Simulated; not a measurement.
# GdRu2Si2 (I4/mmm): equation of state, part 4 of 4

Aim: the bulk modulus of GdRu2Si2 (I4/mmm) from energies at several volumes around the relaxed one, with shape and atoms relaxed at each.

DFT PBE+U (U_eff = 6 eV on Gd 4f), scalar-relativistic, plane waves, PAW.

### Step 5. Volume × 1.040

input.yaml reads:

```yaml
crystal:
  lattice:
    - [-2.1180977835, 2.1180977835, -4.9258981108]
    - [-2.1180977835, 2.1180977835, 4.9258981108]
    - [4.2293474864, 4.2293474864, 0.0]
  atoms:
    - { symbol: Gd, position: [0.0, 0.0, 0.0], spin: 7.8 }
    - { symbol: Si, position: [-0.3664583395, 0.3664583395, 0.0] }
    - { symbol: Si, position: [-0.6335416605, 0.6335416605, 0.0] }
    - { symbol: Ru, position: [-0.5, 0.0, 0.2500000005] }
    - { symbol: Ru, position: [0.0, 0.5, 0.2500000005] }
    - { symbol: Gd, position: [0.5, 0.5, 0.5], spin: -7.8 }
    - { symbol: Si, position: [0.1335416599, 0.8664583401, 0.5] }
    - { symbol: Si, position: [-0.1335416599, 1.1335416599, 0.5] }
    - { symbol: Ru, position: [0.0, 0.5, 0.7499999995] }
    - { symbol: Ru, position: [0.5, 1.0, 0.7499999995] }
basis:
  ecutwfc: 300
  ecutrho_ratio: 4
kpoints:
  mp_grid: { grid: [4, 4, 4] }
hamiltonian:
  xc: pbe
  hubbard:
    sites:
      - { species: Gd, l: f, u_eff: 6.0, starting_ns: start.occupation_matrices }
    ns_hold: { iters: 6 }
scf:
  occupations: { method: gaussian, width: 0.05 }
  lower_state_search: "off"
output:
  forces: true
  stress: true
  eigenvalues: true
  populations: true
magnetization:
  spin_polarized: true
relax:
  f_tol: 0.01
  max_steps: 40
  cell: { stress_tol: 0.1, fix: [volume] }
```

The open shells start from the occupation matrices of the run at the neighbouring geometry (file start.occupation_matrices).

The run is started by

```
dft run input.yaml --threads 2 --pin off --max-ram 5120MiB --backend cpu --events-out ev --progress --plain --runs-dir out
```

Log:

```text
Warning: basis.ecutwfc = 300 eV is below the records' recommended 420 eV, and the density's cutoff is lower with it unless basis.ecutrho_ratio is high enough to keep the records' density cutoff: compare with a run at a higher cutoff
Warning: basis.ecutrho_ratio = 4 (ecutrho = 1200 eV) is below the records' recommended 1680 eV
Warning: RAYON_NUM_THREADS=2 ignored (pool sized by the plan → 2); use --threads N
Gd: projections on atomic orbitals take those of the free atom [Kr 4d10] 4f7 5s2 5p6 5d1 6s2, of charge +0.00 (hamiltonian.pseudopotentials.projection_atoms); the dataset's partial waves leave at most 2.5e-4 of an orbital's norm unspanned inside its sphere
Si: projections on atomic orbitals take those of the free atom [Ne] 3s2 3p2, of charge +0.00 (hamiltonian.pseudopotentials.projection_atoms); the dataset's partial waves leave at most 6.1e-8 of an orbital's norm unspanned inside its sphere
Ru: projections on atomic orbitals take those of the free atom [Ar 3d10] 4s2 4p6 4d7 5s1, of charge +0.00 (hamiltonian.pseudopotentials.projection_atoms); the dataset's partial waves leave at most 8.1e-6 of an orbital's norm unspanned inside its sphere
hamiltonian.hubbard.sites[].starting_ns: atoms 0, 5 take their starting occupation matrices from start.occupation_matrices, whose run converged (SHA-256 )
Engine: dft, x86_64-unknown-linux-gnu
Pseudopotentials: kind: paw
Pseudopotential: Gd, paw, valence charge 18, recommended cutoff 420 eV (normal), Gd.paw
Pseudopotential: Si, paw, valence charge 4, recommended cutoff 420 eV (normal), Si.paw
Pseudopotential: Ru, paw, valence charge 16, recommended cutoff 420 eV (normal), Ru.paw
Functional definition: PBE
  parameter kappa = 0.804
  parameter beta = 0.06672455060314922
  exchange = pbe_x(kappa = kappa, mu = beta*pi^2/3)
  correlation = pbe_c(beta = beta)
Crystal: 10 atoms, lattice volume = 176.508 Å³
Basis set: ecut = 300 eV, 2093 PW (Γ), exchange–correlation on 72×72×72 points (8 copies of the dense FFT grid, shifted against one another)
Bands: 79, of which v1, the nominal top of the filled ones, is band 58 counted from 1 (57 counted from 0)
Symmetry: 8 space group operations
Space group: Cmmm (ITA 65), of the structure as read, at distance tolerance 5.6e-5 Å
Magnetic group: BNS 65.490 (UNI 588), of the structure as read, at distance tolerance 5.6e-5 Å
k-points: 21 of 64
Non-local potential: Gd, projectors of the file, l = 0: 3, l = 1: 2, l = 2: 2, l = 3: 3
Non-local potential: Si, projectors of the file, l = 0: 2, l = 1: 2, l = 2: 2
Non-local potential: Ru, projectors of the file, l = 0: 3, l = 1: 2, l = 2: 2, l = 3: 1
PAW form: soft (Blöchl's): semilocal exchange-correlation on the pseudo side does not see the compensation charge
PAW one-centre angular grid: Gd, 590 points (default); XC on 64 Gauss nodes
PAW one-centre angular grid: Si, 110 points (default); XC on 64 Gauss nodes
PAW one-centre angular grid: Ru, 590 points (default); XC on 64 Gauss nodes
Initial density: superposition of atomic densities (chi_scale 0.1, normalization cell, long waves kept (reshape's long-wave potential 0.00 eV rms))
Starting moments: Σ|m| = 15.6 μB on 2 of 10 sites
Starting magnetic order: antiferromagnet; a translation exchanges its spin sublattices: spin-degenerate at every k-point
Initial wavefunctions: pseudopotential atomic-orbital guess
Functional: x = pbe(κ = 0.804, μ = 0.2195149727645171), c = pbe(β = 0.06672455060314922)
WARN: the translation (0.5, 0.5, 0.5) carries every atom to within crystal.symmetry.tolerance of an atom of its element with the starting moment reversed, but both spin channels are solved: site 3 translated lies 1.00e-9 (fractional; 5.98e-9 Å) from site 8 (counted from 0 in this solve's list of atoms, which can differ from the deck's where the deck declares a space group, asks for a supercell or sets defects), and one channel is solved only where every such distance is under 5.68e-14 (fractional). A two-channel solve makes about twice the Hamiltonian applications of a one-channel solve. Where the deck types every atom, coordinates typed digit for digit as the partner's plus the translation, between 0 and 1 (0.2553 and 0.7553), lie under that distance; relaxed ones, or ones converted from Cartesian, may not. crystal.symmetry.spin_inversion_symmetry: false solves both channels without this notice (see the input reference for what else it changes)
SCF iter   1: F=—  HF=-44732.633181 eV  |F-HF|=—  |Δ(HF+E_count)|=         —  Δρ=1.66e-1 (↑1.66e-1 ↓1.66e-1)  dr2=5.84e1  dr2_m=3.56e1  M=-0.000 μB ∫|m|=15.858 μB  β_m=1.00  ethr=3.10e-3  ⟨swp⟩=5.7  Hψ=11977  notcnv=0  defer=60
preconditioner: auto → Kerker (q_TF=auto, 2.544 Å⁻¹)  [metal: Δε(μ)=0.018 eV  Ē_g=9.371 eV  σ=0.050 eV  W_gap=0.20  n_scr=56 (ndim 8)  ℏωp=25.0 eV  f_vac=0.000  D(μ)=4.68/eV (n_scr^D=28)]
spin=Collinear: Kerker preconditioning applied to the charge; magnetization (m = ρ↑ − ρ↓) channel mixes plain (no charge-response kernel on spin).
SCF iter   2: F=—  HF=-44718.512959 eV  |F-HF|=—  |Δ(HF+E_count)|=    1.41e1  Δρ=2.91e-2 (↑2.91e-2 ↓2.91e-2)  dr2=5.04e0  dr2_m=2.28e-1  M=-0.000 μB ∫|m|=14.890 μB  β_m=0.30  ethr=3.10e-3  ⟨swp⟩=3.0  Hψ=6544  notcnv=0  defer=634
SCF iter   3: F=—  HF=-44724.119643 eV  |F-HF|=—  |Δ(HF+E_count)|=    5.61e0  Δρ=1.36e-2 (↑1.36e-2 ↓1.36e-2)  dr2=7.06e-1  dr2_m=1.17e-1  M=-0.000 μB ∫|m|=14.723 μB  β_m=0.30  ethr=3.10e-3  ⟨swp⟩=2.2  Hψ=5444  notcnv=0  defer=660
SCF iter   4: F=—  HF=-44727.095743 eV  |F-HF|=—  |Δ(HF+E_count)|=    2.98e0  Δρ=7.37e-3 (↑7.37e-3 ↓7.37e-3)  dr2=1.40e-1  dr2_m=6.15e-2  M=0.000 μB ∫|m|=14.691 μB  β_m=0.30  ethr=6.08e-4  ⟨swp⟩=2.0  Hψ=5480  notcnv=0  defer=660
SCF iter   5: F=—  HF=-44728.390463 eV  |F-HF|=—  |Δ(HF+E_count)|=    1.29e0  Δρ=5.11e-3 (↑5.11e-3 ↓5.11e-3)  dr2=1.35e-2  dr2_m=3.68e-2  M=0.000 μB ∫|m|=14.664 μB  β_m=0.30  ethr=1.21e-4  ⟨swp⟩=2.1  Hψ=5990  notcnv=0  defer=656
SCF iter   6: F=—  HF=-44729.001369 eV  |F-HF|=—  |Δ(HF+E_count)|=   6.11e-1  Δρ=3.10e-3 (↑3.10e-3 ↓3.10e-3)  dr2=2.36e-3  dr2_m=1.51e-2  M=0.000 μB ∫|m|=14.632 μB  β_m=0.30  ethr=1.16e-5  ⟨swp⟩=2.1  Hψ=5302  notcnv=0  defer=656
Mixer restart at iter 6: flushing history
spin-set hold released at iteration 6 (site moments contracting): the magnetisation degrees of freedom join the quasi-Newton model from the next iteration; the mixer history was flushed
SCF iter   7: F=—  HF=-44729.299679 eV  |F-HF|=—  |Δ(HF+E_count)|=   2.98e-1  Δρ=2.13e-3 (↑2.13e-3 ↓2.13e-3)  dr2=1.72e-3  dr2_m=6.88e-3  M=0.000 μB ∫|m|=14.608 μB  β_m=0.30  ethr=2.03e-6  ⟨swp⟩=2.1  Hψ=5300  notcnv=0  defer=654
Mixer restart at iter 7: flushing history
SCF iter   8: F=—  HF=-44729.595320 eV  |F-HF|=—  |Δ(HF+E_count)|=         —  Δρ=6.48e-4 (↑6.48e-4 ↓6.48e-4)  dr2=4.42e-4  dr2_m=5.91e-4  M=0.000 μB ∫|m|=14.543 μB  β_m=0.30  ethr=1.48e-6  ⟨swp⟩=2.7  Hψ=5216  notcnv=0  defer=654
SCF iter   9: F=—  HF=-44729.595270 eV  |F-HF|=—  |Δ(HF+E_count)|=   4.97e-5  Δρ=4.88e-4 (↑4.88e-4 ↓4.88e-4)  dr2=2.95e-4  dr2_m=3.51e-4  M=0.000 μB ∫|m|=14.538 μB  β_m=0.57  ethr=3.81e-7  ⟨swp⟩=2.0  Hψ=4520  notcnv=0  defer=654
SCF iter  10: F=—  HF=-44729.595403 eV  |F-HF|=—  |Δ(HF+E_count)|=   1.33e-4  Δρ=1.13e-4 (↑1.13e-4 ↓1.13e-4)  dr2=5.73e-5  dr2_m=1.34e-5  M=0.000 μB ∫|m|=14.527 μB  β_m=0.62  ethr=2.54e-7  ⟨swp⟩=2.1  Hψ=5287  notcnv=0  defer=650
SCF iter  11: F=—  HF=-44729.595409 eV  |F-HF|=—  |Δ(HF+E_count)|=   6.61e-6  Δρ=3.59e-5 (↑3.59e-5 ↓3.59e-5)  dr2=2.06e-5  dr2_m=4.19e-7  M=0.000 μB ∫|m|=14.523 μB  β_m=0.74  ethr=4.94e-8  ⟨swp⟩=2.2  Hψ=5418  notcnv=0  defer=634
SCF iter  12: F=—  HF=-44729.595408 eV  |F-HF|=—  |Δ(HF+E_count)|=   9.93e-7  Δρ=2.09e-5 (↑2.09e-5 ↓2.09e-5)  dr2=4.01e-6  dr2_m=6.72e-8  M=0.000 μB ∫|m|=14.522 μB  β_m=0.83  ethr=1.77e-8  ⟨swp⟩=2.0  Hψ=3913  notcnv=0  defer=634
SCF iter  13: F=—  HF=-44729.595408 eV  |F-HF|=—  |Δ(HF+E_count)|=   5.00e-7  Δρ=3.48e-6 (↑3.48e-6 ↓3.48e-6)  dr2=1.14e-7  dr2_m=4.16e-9  M=0.000 μB ∫|m|=14.521 μB  β_m=0.91  ethr=3.46e-9  ⟨swp⟩=2.0  Hψ=5036  notcnv=0  defer=634
SCF iter  14: F=-44729.595408 eV  HF=-44729.595408 eV  |F-HF|=1.85e-9  |Δ(HF+E_count)|=   1.64e-8  Δρ=7.15e-7 (↑7.15e-7 ↓7.14e-7)  dr2=6.24e-9  dr2_m=1.27e-10  M=0.000 μB ∫|m|=14.521 μB  ethr=8.62e-11  ⟨swp⟩=12.1  Hψ=15826  notcnv=0
SCF 1 converged in 14 iterations: F = -44729.595408 eV  dr2 = 6.24e-9
relax step   1: F+E_penalty+E_count = -44729.59540785 eV  Δ(F+E_penalty+E_count) = +0.000e0 eV  max|allowed force component| = 1.609e-1 eV/Å  Δτ_max = 0.0000 Å  P = -5.531 GPa  Ω = 176.508 Å³  fix = [volume]  reactions: volume -5.531 GPa  (14 SCF iters, dr2 threshold 1.00e-7 eV, accepted)
[... 15 lines left out ...]
relax step   2: F+E_penalty+E_count = -44729.59947945 eV  Δ(F+E_penalty+E_count) = -4.072e-3 eV  max|allowed force component| = 6.180e-2 eV/Å  Δτ_max = 0.0081 Å  P = -5.233 GPa  Ω = 176.508 Å³  energy of the carried Pulay correction = -2.010e-15 eV  fix = [volume]  reactions: volume -5.233 GPa  (7 SCF iters, dr2 threshold 1.00e-6 eV, accepted)
[... 13 lines left out ...]
relax step   3: F+E_penalty+E_count = -44729.59908142 eV  Δ(F+E_penalty+E_count) = +3.980e-4 eV  max|allowed force component| = 4.812e-2 eV/Å  Δτ_max = 0.0099 Å  P = -5.008 GPa  Ω = 176.508 Å³  energy of the carried Pulay correction = +3.456e-13 eV  fix = [volume]  (7 SCF iters, dr2 threshold 2.39e-7 eV, rejected (line search))
[... 17 lines left out ...]
relax step   4: F+E_penalty+E_count = -44729.60023669 eV  Δ(F+E_penalty+E_count) = -7.572e-4 eV  max|allowed force component| = 2.961e-3 eV/Å  Δτ_max = 0.0052 Å  P = -5.090 GPa  Ω = 176.508 Å³  energy of the carried Pulay correction = -6.029e-15 eV  fix = [volume]  reactions: volume -5.090 GPa  (11 SCF iters, accepted)
[... 13 lines left out ...]
relax step   5: F+E_penalty+E_count = -44729.60187266 eV  Δ(F+E_penalty+E_count) = -1.636e-3 eV  max|allowed force component| = 3.055e-3 eV/Å  Δτ_max = 0.0000 Å  P = -5.089 GPa  Ω = 176.508 Å³  fix = [volume]  reactions: volume -5.089 GPa  stress off target by 9.57e-2 GPa on what of the cell is left free  SCF on the basis re-selected at this cell (its energy is not comparable with the rows above)  (7 SCF iters)
basis re-selected at this cell: Δ(F+E_penalty+E_count) = -1.636e-3 eV, ΔP = +0.001 GPa vs the last step (what re-selecting the basis moved, of the pressure what is left beyond the Pulay correction that the steps carried, after the strain that the cell walked since its last selection, with what the two solves' SCF thresholds leave and, on support functions, any second-order correction that the steps lacked; it is no measure of the basis error at this ecutwfc). This SCF's stress stands 9.57e-2 GPa from its target on what of the cell is left free (relax.cell.stress_tol is 1.00e-1 GPa) and its largest allowed force component is 3.05e-3 eV/Å (relax.f_tol is 1.00e-2 eV/Å): within both
SCF converged after 7 iterations
Stability not checked: this state was not tested for a lower state beside it, because at the end of the SCF the Hubbard occupations were still held fixed (held_rows; see scf.lower_state_search)
Magnetization: -0.0000 μB (58.0000 up, 58.0000 down)
Absolute magnetization: 14.5253 μB (∫|ρ↑−ρ↓|, with the PAW one-centre terms)
Spin contamination: 7.0866 ħ² per cell (⟨S²⟩ above its minimum at these occupations)
Per-site moments (μB) at R_I (Å): [(7.0957127249015945, 1.3402082107477644), (-0.0015213694923814978, 0.9902041309025593), (-0.001521369492380304, 0.9902041309025594), (-3.2266848295779607e-7, 0.9902033589901188), (-3.226684827477916e-7, 0.990203358990119), (-7.095712713467646, 1.340207679476715), (0.0015213006171401675, 0.9902033589901187), (0.001521300617138963, 0.990203358990119), (-3.2266848191254535e-7, 0.9902033589901187), (-3.226684818652153e-7, 0.9902033589901187)]
Free energy (F): -44729.601873 eV
Harris-Foulkes:  -44729.601873 eV  (|F-HF|=7.28e-12)
Internal energy: -44729.593216 eV  (E = F + TS)
E sigma→0 (E₀):  -44729.597544 eV
Entropy (-TS):   -0.008657 eV (-0.866 meV/atom)
Fermi energy:    14.666096 eV
--- Per-component energies (eV) ---
  E_band       = -603.365683
  E_kinetic    = 3044.008462
  E_local      = -11808.341340  (includes V_loc(G=0)·N_el)
  E_nonlocal   = 2049.069553
  E_hartree    = 4466.102526
  E_xc         = -1457.578413
  E_vxc        = -1660.172884  (∫ρ·V_xc dr)
  E_hubbard    = 0.167906  (on-site DFT+U / exact-exchange correction)
  E_vhub       = -41.791868  (the Hubbard potential's part of the band-sum identity)
  E_paw        = -28796.978870  (= ΣΔE_a)
  E_vpaw       = -1118.338262  (= ΣTr[D̂ρ^β])
  E_aug_tail   = -0.004306  (compensation charges beyond the density's cutoff)
  E_ewald      = -12226.038734
  E_smearing   = -0.008657  (= −TS)
  E_closure    = 0.000000  (closes the sum)
  Σ components = -44729.601873   (vs F -44729.601873, Δ=0.00e0)
  E_U(N_0), held occupations = 0.167850064 eV
--- Specified on-site occupations, and those of the state reported ---
  electrons in the specified blocks: 14.0437 specified, 14.0426 found
  site 0 (l=f) ↓: largest change of an orbital's occupation 0.0002; electrons 0.0254 specified, 0.0247 found; spectral distance 0.0003
  site 5 (l=f) ↑: largest change of an orbital's occupation 0.0002; electrons 0.0254 specified, 0.0247 found; spectral distance 0.0003
  site 0 (l=f) ↑: largest change of an orbital's occupation 0.0000; electrons 6.9964 specified, 6.9966 found; spectral distance 0.0001
  site 5 (l=f) ↓: largest change of an orbital's occupation 0.0000; electrons 6.9964 specified, 6.9966 found; spectral distance 0.0001
--- Forces (eV/Å), atoms counted from 1 ---
  atom   1  Gd     0.00000000     0.00000000     0.00000000
  atom   2  Si    -0.00000000     0.00000000    -0.00305475
  atom   3  Si     0.00000000    -0.00000000     0.00305475
  atom   4  Ru    -0.00001885    -0.00001885     0.00000000
  atom   5  Ru    -0.00001885    -0.00001885    -0.00000000
  atom   6  Gd     0.00000000     0.00000000     0.00000000
  atom   7  Si    -0.00000000     0.00000000    -0.00303671
  atom   8  Si     0.00000000    -0.00000000     0.00303671
  atom   9  Ru     0.00001885     0.00001885     0.00000000
  atom  10  Ru     0.00001885     0.00001885    -0.00000000
  max |Σ_I F_I| component: 6.94e-18 eV/Å
--- Stress (GPa, compression-positive) ---
       -5.136564       0.018568      -0.000000
        0.018568      -5.136564       0.000000
       -0.000000       0.000000      -4.993048
  P = ⅓ Tr σ = -5.0887 GPa (-50.887 kbar)
--- Band table (eV; the first three rows and the last of 42) ---
  k-point 0 ↑: bands = ["-57.3834", "-57.3695", "-57.3689", "-57.3537", "-30.6325", "-27.5690", "-27.5589", "-27.5311", "-27.5286", "-27.4551", "-27.3484", "-27.3421", "-27.3318", "-27.3253", "-27.3189", "-27.3017", "-27.3000", "-27.2786", "-7.9829", "-7.9746", "-7.8579", "-5.6884", "-5.6824", "-5.5691", "4.7245", "6.2575", "6.4108", "6.4131", "6.4174", "6.4427", "6.4529", "6.4690", "6.4750", "7.5580", "8.1330", "9.4384", "9.8091", "9.8816", "11.0584", "11.0621", "11.1816", "11.7870", "11.9563", "12.3630", "12.4775", "12.5712", "12.7004", "12.8198", "12.8603", "13.0545", "13.0552", "13.9424", "14.0706", "14.1180", "14.1613", "14.1643", "14.3055", "14.3692", "14.4456", "14.4895", "14.7634", "16.0187", "16.3870", "16.5218", "17.4044", "17.4092", "17.6276", "17.7349", "17.7395", "17.7563", "17.7606", "17.7693", "18.3909", "18.3952", "18.4021", "18.6432", "19.1878", "19.2691", "19.3284"]
[... 3 lines left out ...]
Occupation matrices written to <dir>
--- Relaxed structure (4 steps of the walk, 3 accepted, 1 SCFs on fresh bases) ---
  F+E_penalty+E_count = -44729.60187266 eV   max|allowed force component| = 3.055e-3 eV/Å   (the final SCF, on the basis selected at the relaxed cell)
  cell:  # Å, volume = 176.5082 Å³
    - [-2.1167400970612396, 2.1167400970612396, -4.932783886189897]
    - [-2.1167400970612396, 2.1167400970612396, 4.932783886189897]
    - [4.226152587873425, 4.226152587873425, 1.8151071623913144e-35]
  atoms:
    - { symbol: Gd, position: [-1.760819119946545e-20, 1.760819852190202e-20, -1.2223821848823127e-27] }
    - { symbol: Si, position: [-0.36510491580620813, 0.36510491580620813, -1.2223820919813844e-27] }
    - { symbol: Si, position: [-0.6348950841937917, 0.6348950841937917, -1.2223821020161362e-27] }
    - { symbol: Ru, position: [-0.5, -8.326672684688674e-17, 0.2500002342880221] }
    - { symbol: Ru, position: [8.326672684688674e-17, 0.5, 0.2500002342880221] }
    - { symbol: Gd, position: [0.5000000000000001, 0.5000000000000001, 0.5000000000000001] }
    - { symbol: Si, position: [0.1348951116488376, 0.8651048883511626, 0.5000000000000001] }
    - { symbol: Si, position: [-0.13489511164883716, 1.1348951116488375, 0.5000000000000001] }
    - { symbol: Ru, position: [1.3877787807814457e-16, 0.5000000000000001, 0.7499997657119779] }
    - { symbol: Ru, position: [0.5000000000000001, 1.0, 0.7499997657119779] }
--- Löwdin populations: 10 sites ---
  site symbol       q [e]    m [muB]
     0     Gd     17.5046     7.2015
     1     Si      4.0713    -0.0094
     2     Si      4.0713    -0.0094
     3     Ru     16.0121    -0.0000
     4     Ru     16.0121    -0.0000
     5     Gd     17.5046    -7.2015
     6     Si      4.0713     0.0094
     7     Si      4.0713     0.0094
     8     Ru     16.0121    -0.0000
     9     Ru     16.0121    -0.0000
  spilling = 0.005667 (of n_electrons = 116.000000)
```

Wall time 73 s (2 threads of Intel Xeon Platinum 8259CL at 2.50GHz (Skylake/Cascade Lake), shared host); peak memory 0.81 GiB.

Step by step:

```csv
step,energy from step 1 (meV/atom),largest force component (eV/Å),pressure (GPa),volume (Å³/atom)
1,0.0,0.161,-5.53,17.651
2,-0.4,0.062,-5.23,17.651
3,-0.4,0.048,-5.01,17.651
4,-0.5,0.003,-5.09,17.651
5,-0.6,0.003,-5.09,17.651
```

Step 1 is the start. Step 3 was tried and not accepted. Step 5 repeats the geometry before it on a plane-wave basis chosen anew for the final cell, which shifts the energy by -0.2 meV/atom. The run keeps the 8 symmetry operations that it found, so it can't reach a distortion that breaks them.

In short: volume 17.651 Å³/atom, pressure -5.09 GPa, no gap, moments in the atoms' spheres Gd 7.10, -7.10 μB.

### Step 6. The fit

Energies have the smearing extrapolated to zero and count from the lowest point.

```csv
volume (Å³/atom),energy (meV/atom),pressure (GPa),gap (eV),moment of atom 1 (μB)
16.293,12.40,6.35,metal,7.08
16.632,3.36,2.94,metal,7.08
16.972,0.00,0.00,metal,7.09
17.311,2.35,-2.68,metal,7.09
17.651,11.52,-5.09,metal,7.10
```

volume (Å³/atom), energy (meV/atom) and a bar:
```
    16.29       12.4 ##############################
    16.63        3.4 ########
    16.97        0.0 
    17.31        2.4 ######
    17.65       11.5 ############################
```

### Step 7. Results

What follows sums up all 4 parts.

| quantity | value |
| --- | --- |
| fit | poor, no modulus quoted |

These are values at 0 K without zero-point motion. With a Hubbard U or exact exchange the result depends on the state in which the open shell ends, and a lower one can't be excluded. Spin–orbit coupling is left out, though the cell holds Gd; it splits the 4f levels.

These runs use a low cutoff (300 eV) and a coarse mesh on purpose, to show what cheap settings give: their numbers aren't properties of the material.
